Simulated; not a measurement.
# HfO2: random displacements, part 2 of 2

Aim: for HfO2, see what random moves of the atoms cost.

DFT r2SCAN, scalar-relativistic, plane waves, PAW. Earlier steps stand in the parts before.

## (8) At rms move = 0.228 Å

input.yaml reads:

```yaml
crystal:
  lattice:
    - [5.0679674572, 0.0294136848, 0.1196775716]
    - [-0.0294136848, -5.1404893453, -0.0092121779]
    - [-0.1196775716, -0.0092121779, -4.9355982215]
  atoms:
    - { symbol: Hf, position: [-0.0017919762, 0.5110750091, 0.516380002] }
    - { symbol: Hf, position: [0.5382139945, 0.0289874689, 0.5125173354] }
    - { symbol: Hf, position: [0.4726019758, 0.5081394982, -0.0083116049] }
    - { symbol: Hf, position: [-0.0486717466, -0.003760247, -0.0105250427] }
    - { symbol: O, position: [0.2711929236, 0.2617343445, 0.2309050054] }
    - { symbol: O, position: [0.7335735014, 0.7737688515, 0.2406927336] }
    - { symbol: O, position: [0.7442480447, 0.2443320048, 0.7026741174] }
    - { symbol: O, position: [0.2577360617, 0.7590078956, 0.7946454238] }
    - { symbol: O, position: [0.8215296726, 0.7291807707, 0.76994688] }
    - { symbol: O, position: [0.2318178155, 0.2243681181, 0.7761357978] }
    - { symbol: O, position: [0.269300136, 0.7421465478, 0.2542569949] }
    - { symbol: O, position: [0.710249597, 0.2210197379, 0.2206823573] }
basis:
  ecutwfc: 500
kpoints:
  mp_grid: { grid: [6, 6, 6] }
hamiltonian:
  xc: r2scan
scf:
  occupations: { method: gaussian, width: 0.05 }
output:
  forces: true
  stress: true
  eigenvalues: true
```

Launch:

```bash
$ dft run input.yaml --threads 2 --pin off --max-ram 5120MiB --backend cpu --events-out ev --progress --plain --runs-dir out
```

What it wrote (excerpt; [...] marks lines left out):

```text
[...]
SCF converged after 9 iterations
Free energy (F): -67499.151336 eV
[...]
E sigma→0 (E₀):  -67499.151336 eV
Fermi energy:    18.376977 eV
[...]
--- Forces (eV/Å), atoms counted from 1 ---
  atom   1  Hf     4.21773594     0.38766299     3.57419984
  atom   2  Hf    -8.84621412     5.74651575     6.04731650
  atom   3  Hf    -0.45105243     0.64576514    -2.94032522
  atom   4  Hf     5.99603997    -2.79731484    -4.39148501
  atom   5  O     -2.52544503     0.44294155    -3.36412093
  atom   6  O      1.09389285     2.54376763    -2.07730688
  atom   7  O      3.44968522    -4.29058111    -4.96597615
  atom   8  O      1.30989331     0.21664698     3.81853151
[...]
--- Stress (GPa, compression-positive) ---
       18.913982      -8.322959      -6.154439
       -8.322960      15.458752       8.950848
       -6.154437       8.950848      28.520576
  P = ⅓ Tr σ = 20.9644 GPa (209.644 kbar)
--- Band table (eV; the first three rows and the last of 112) ---
[...]
```

Run time: 4.1 min. Hardware: 2 threads of Intel Xeon at 2.50GHz (Skylake/Cascade Lake), shared host; peak memory 1.5 GiB.

## (9) At rms move = 0.125 Å

input.yaml reads:

```yaml
crystal:
  lattice:
    - [5.0799076952, -0.1968874268, -0.1776158755]
    - [0.1968874268, -4.9827575411, -0.1807729391]
    - [0.1776158755, -0.1807729391, -5.5823555907]
  atoms:
    - { symbol: Hf, position: [-0.0095176945, 0.4863559157, 0.4947264325] }
    - { symbol: Hf, position: [0.5213388343, -0.007149383, 0.4989676028] }
    - { symbol: Hf, position: [0.5059471003, 0.5269661257, 0.0143772056] }
    - { symbol: Hf, position: [-0.0015806843, -0.0115130855, 0.0119786479] }
    - { symbol: O, position: [0.2372635506, 0.2450095934, 0.2269469307] }
    - { symbol: O, position: [0.758409243, 0.7302415726, 0.2497080582] }
    - { symbol: O, position: [0.7615028231, 0.2596655207, 0.7528679308] }
    - { symbol: O, position: [0.2363957062, 0.7559746119, 0.7588744854] }
    - { symbol: O, position: [0.7467096104, 0.7635654, 0.7594019914] }
    - { symbol: O, position: [0.2549622499, 0.2510076294, 0.737497146] }
    - { symbol: O, position: [0.2779781752, 0.763759583, 0.23828635] }
    - { symbol: O, position: [0.7105910859, 0.2361165162, 0.2563672188] }
basis:
  ecutwfc: 500
kpoints:
  mp_grid: { grid: [6, 6, 6] }
hamiltonian:
  xc: r2scan
scf:
  occupations: { method: gaussian, width: 0.05 }
output:
  forces: true
  stress: true
  eigenvalues: true
  write_density: true
  write_potential: true
  elf: true
  volumetric_format: npy
```

Launch:

```bash
$ dft run input.yaml --threads 2 --pin off --max-ram 5120MiB --backend cpu --events-out ev --progress --plain --runs-dir out
```

What it wrote (excerpt; [...] marks lines left out):

```text
Warning: RAYON_NUM_THREADS=2 ignored (pool sized by the plan → 2); use --threads N
[...]
[... 4 set-up lines as earlier in the session ...]
[...]
Crystal: 12 atoms, lattice volume = 140.773 Å³
Basis set: ecut = 500 eV, 3575 PW (Γ), exchange–correlation on 160×160×180 points (64 copies of the dense FFT grid, shifted against one another)
Bands: 92, of which v1, the nominal top of the filled ones, is band 76 counted from 1 (75 counted from 0)
[... 2 set-up lines as earlier in the session ...]
k-points: 112 of 216 (time reversal used)
[...]
SCF converged after 9 iterations
Free energy (F): -67501.642398 eV
[...]
E sigma→0 (E₀):  -67501.642398 eV
Fermi energy:    16.281025 eV
[...]
--- Forces (eV/Å), atoms counted from 1 ---
  atom   1  Hf     1.69368703     1.57665937    -1.93088185
  atom   2  Hf    -2.63202000    -0.78630556    -2.00036634
  atom   3  Hf    -0.76501901     1.39419156     1.57904225
  atom   4  Hf     1.39601957    -1.44435325     1.93870160
  atom   5  O     -1.66552614    -1.15807559    -0.45746952
  atom   6  O      0.87522679    -0.09857720     0.00607268
  atom   7  O     -0.01655405    -0.08161802     0.31581765
  atom   8  O      0.23746472     0.54217037    -0.25338302
[...]
--- Stress (GPa, compression-positive) ---
       -1.933638       2.954074       1.841528
        2.954073       5.202726      -2.823543
        1.841529      -2.823543     -42.780829
  P = ⅓ Tr σ = -13.1706 GPa (-131.706 kbar)
--- Band table (eV; the first three rows and the last of 112) ---
[...]
```

Run time: 6.2 min. Hardware: 2 threads of Intel Xeon at 2.50GHz (Skylake/Cascade Lake), shared host; peak memory 1.6 GiB.

Density in a lattice plane of the grid's cell (edges 5.09 and 5.59 Å, at 0.236 of the third edge), which holds O.

Ten even steps from ' ' (0.07 e/Å³) to '@' (7.34 e/Å³):
```
                                            
                                            
        ..::::..              ..----::..    
      ..==****==..          ..==####++::..  
      ::**@@@@##--..        ::++%%@@##--..  
      ::==##%%**::..        ..--****++::..  
      ..::--==::..            ..::::::..    
          ....                              
                                            
                                            
                                            
                              ..            
        ......            ..::----::..      
      ::==++==::..        ::++####++::      
    ..--##@@%%++::        ::**@@@@##--..    
    ..--**@@%%++::        ..==**##++::      
      ..--====::..          ..::::::..      
        ........                            
                                            
                                            
```
Columns run along the first of these edges and rows up along the second, over one cell in 22 and 20 even steps from the bottom left corner. Atoms in the plane (fractional): O at (0.24, 0.23), O at (0.76, 0.75), O at (0.25, 0.74), O at (0.71, 0.26).

ELF in the same plane.

Values, 12 rows by 10 columns:
```
0.04 0.18 0.45 0.43 0.19 0.04 0.28 0.60 0.59 0.22
0.07 0.60 0.82 0.81 0.63 0.05 0.63 0.80 0.79 0.67
0.08 0.70 0.61 0.55 0.76 0.06 0.67 0.68 0.49 0.76
0.08 0.59 0.77 0.75 0.73 0.09 0.50 0.81 0.78 0.69
0.05 0.21 0.62 0.67 0.37 0.06 0.12 0.48 0.57 0.29
0.04 0.05 0.10 0.11 0.06 0.05 0.05 0.08 0.08 0.05
0.04 0.21 0.44 0.34 0.07 0.06 0.38 0.63 0.50 0.11
0.10 0.67 0.80 0.80 0.36 0.17 0.79 0.73 0.81 0.41
0.13 0.78 0.49 0.69 0.61 0.15 0.79 0.29 0.77 0.51
0.10 0.75 0.72 0.77 0.64 0.08 0.73 0.78 0.81 0.39
0.05 0.37 0.70 0.70 0.39 0.04 0.28 0.54 0.44 0.10
0.04 0.05 0.08 0.08 0.05 0.02 0.04 0.07 0.07 0.04
```
Columns run along the first of these edges and rows up along the second, over one cell in 10 and 12 even steps from the bottom left corner. Atoms in the plane (fractional): O at (0.24, 0.23), O at (0.76, 0.75), O at (0.25, 0.74), O at (0.71, 0.26).

Both are smooth fields of the valence electrons: close to the nuclei they are not physical.

Outside the cores ELF peaks at 0.85 in the shell around O, 0.6 Å from O.

## (10) At rms move = 0.168 Å

input.yaml reads:

```yaml
crystal:
  lattice:
    - [4.9320234499, -0.0487165004, 0.3751632076]
    - [0.0487165004, -5.0433531239, 0.0764076839]
    - [-0.3751632076, 0.0764076839, -5.6747363138]
  atoms:
    - { symbol: Hf, position: [0.0005348388, 0.5096392994, 0.5172174218] }
    - { symbol: Hf, position: [0.5007217282, -0.0177218305, 0.4670133403] }
    - { symbol: Hf, position: [0.4528959225, 0.5189499331, -0.0082291699] }
    - { symbol: Hf, position: [-0.0114358997, -0.0024992332, 0.0234548588] }
    - { symbol: O, position: [0.2717336524, 0.2396795454, 0.2418771837] }
    - { symbol: O, position: [0.7446895163, 0.7528905959, 0.269325418] }
    - { symbol: O, position: [0.7207812315, 0.2160531439, 0.7367298929] }
    - { symbol: O, position: [0.2377557262, 0.7582741012, 0.7420812481] }
    - { symbol: O, position: [0.7637993935, 0.7613572237, 0.7279652714] }
    - { symbol: O, position: [0.2632196879, 0.2472512755, 0.7539287392] }
    - { symbol: O, position: [0.276540529, 0.7681386669, 0.2417636707] }
    - { symbol: O, position: [0.7787636736, 0.2479872787, 0.286872125] }
basis:
  ecutwfc: 500
kpoints:
  mp_grid: { grid: [6, 6, 6] }
hamiltonian:
  xc: r2scan
scf:
  occupations: { method: gaussian, width: 0.05 }
output:
  forces: true
  stress: true
  eigenvalues: true
```

Launch:

```bash
$ dft run input.yaml --threads 2 --pin off --max-ram 5120MiB --backend cpu --events-out ev --progress --plain --runs-dir out
```

What it wrote (excerpt; [...] marks lines left out):

```text
Warning: RAYON_NUM_THREADS=2 ignored (pool sized by the plan → 2); use --threads N
[...]
[... 4 set-up lines as earlier in the session ...]
[...]
Crystal: 12 atoms, lattice volume = 140.404 Å³
Basis set: ecut = 500 eV, 3553 PW (Γ), exchange–correlation on 160×160×180 points (64 copies of the dense FFT grid, shifted against one another)
Bands: 92, of which v1, the nominal top of the filled ones, is band 76 counted from 1 (75 counted from 0)
[... 2 set-up lines as earlier in the session ...]
k-points: 112 of 216 (time reversal used)
[...]
SCF converged after 9 iterations
Free energy (F): -67499.186614 eV
[...]
E sigma→0 (E₀):  -67499.186614 eV
Fermi energy:    16.353598 eV
[...]
--- Forces (eV/Å), atoms counted from 1 ---
  atom   1  Hf    -1.87776693     1.77540692    -1.08143316
  atom   2  Hf     3.59997844    -3.34595581    -3.57309202
  atom   3  Hf     1.80636859     2.20253746     0.66979196
  atom   4  Hf    -1.89220676    -2.01511186     1.43421852
  atom   5  O     -0.60036809    -2.14136222     1.18670708
  atom   6  O      1.85405773     0.11751189     2.01738495
  atom   7  O      2.35032751    -2.60623216    -2.02607161
  atom   8  O      1.92308731    -0.23158969    -1.20803024
[...]
--- Stress (GPa, compression-positive) ---
       17.559158      -1.174908      -8.624804
       -1.174910       8.443462       5.372192
       -8.624803       5.372191     -36.536492
  P = ⅓ Tr σ = -3.5113 GPa (-35.113 kbar)
--- Band table (eV; the first three rows and the last of 112) ---
[...]
```

Run time: 3.6 min. Hardware: 2 threads of Intel Xeon at 2.50GHz (Skylake/Cascade Lake), shared host; peak memory 1.6 GiB.

## (11) All points together

The scan, with free energies counted from the undisturbed cell:

```
rms move (Å)  ΔE (meV/atom)  largest force (eV/Å)  shortest distance (Å)  pressure (GPa)  gap on the mesh (eV)
       0.000            0.0                  0.00                   2.21            -8.4                  4.21
       0.063           33.3                  2.61                   2.04            10.1                  3.98
       0.097           64.4                  2.87                   2.06            -5.5                  3.73
       0.125          250.1                  3.40                   2.00           -13.2                  2.46
       0.143          245.2                  8.31                   1.83            22.1                  3.12
       0.168          454.7                  6.08                   1.90            -3.5                  1.86
       0.228          457.7                 12.16                   1.76            21.0                  3.01
       0.357         1223.9                 18.45                   1.66            22.9                  1.81
```

## (12) What came out

The summary covers parts 1 to 2.

| quantity | value |
| --- | --- |
| costliest cell | 1223.9 meV/atom at an rms move of 0.357 Å |

What this shows: The cost runs from 33.3 to 1223.9 meV/atom. Energy over the square of the rms move lies between 6.9 and 16.1 eV/Å² per atom; a harmonic solid under isotropic random moves would keep it roughly constant, while strain and close contacts change it. The gap on the mesh stays between 1.81 and 4.21 eV. These runs have no spin-orbit coupling; with Hf it would split and shift bands. Where forces pass 15 eV/Å atoms stand far too close, the PAW spheres overlap strongly and those numbers are rough.
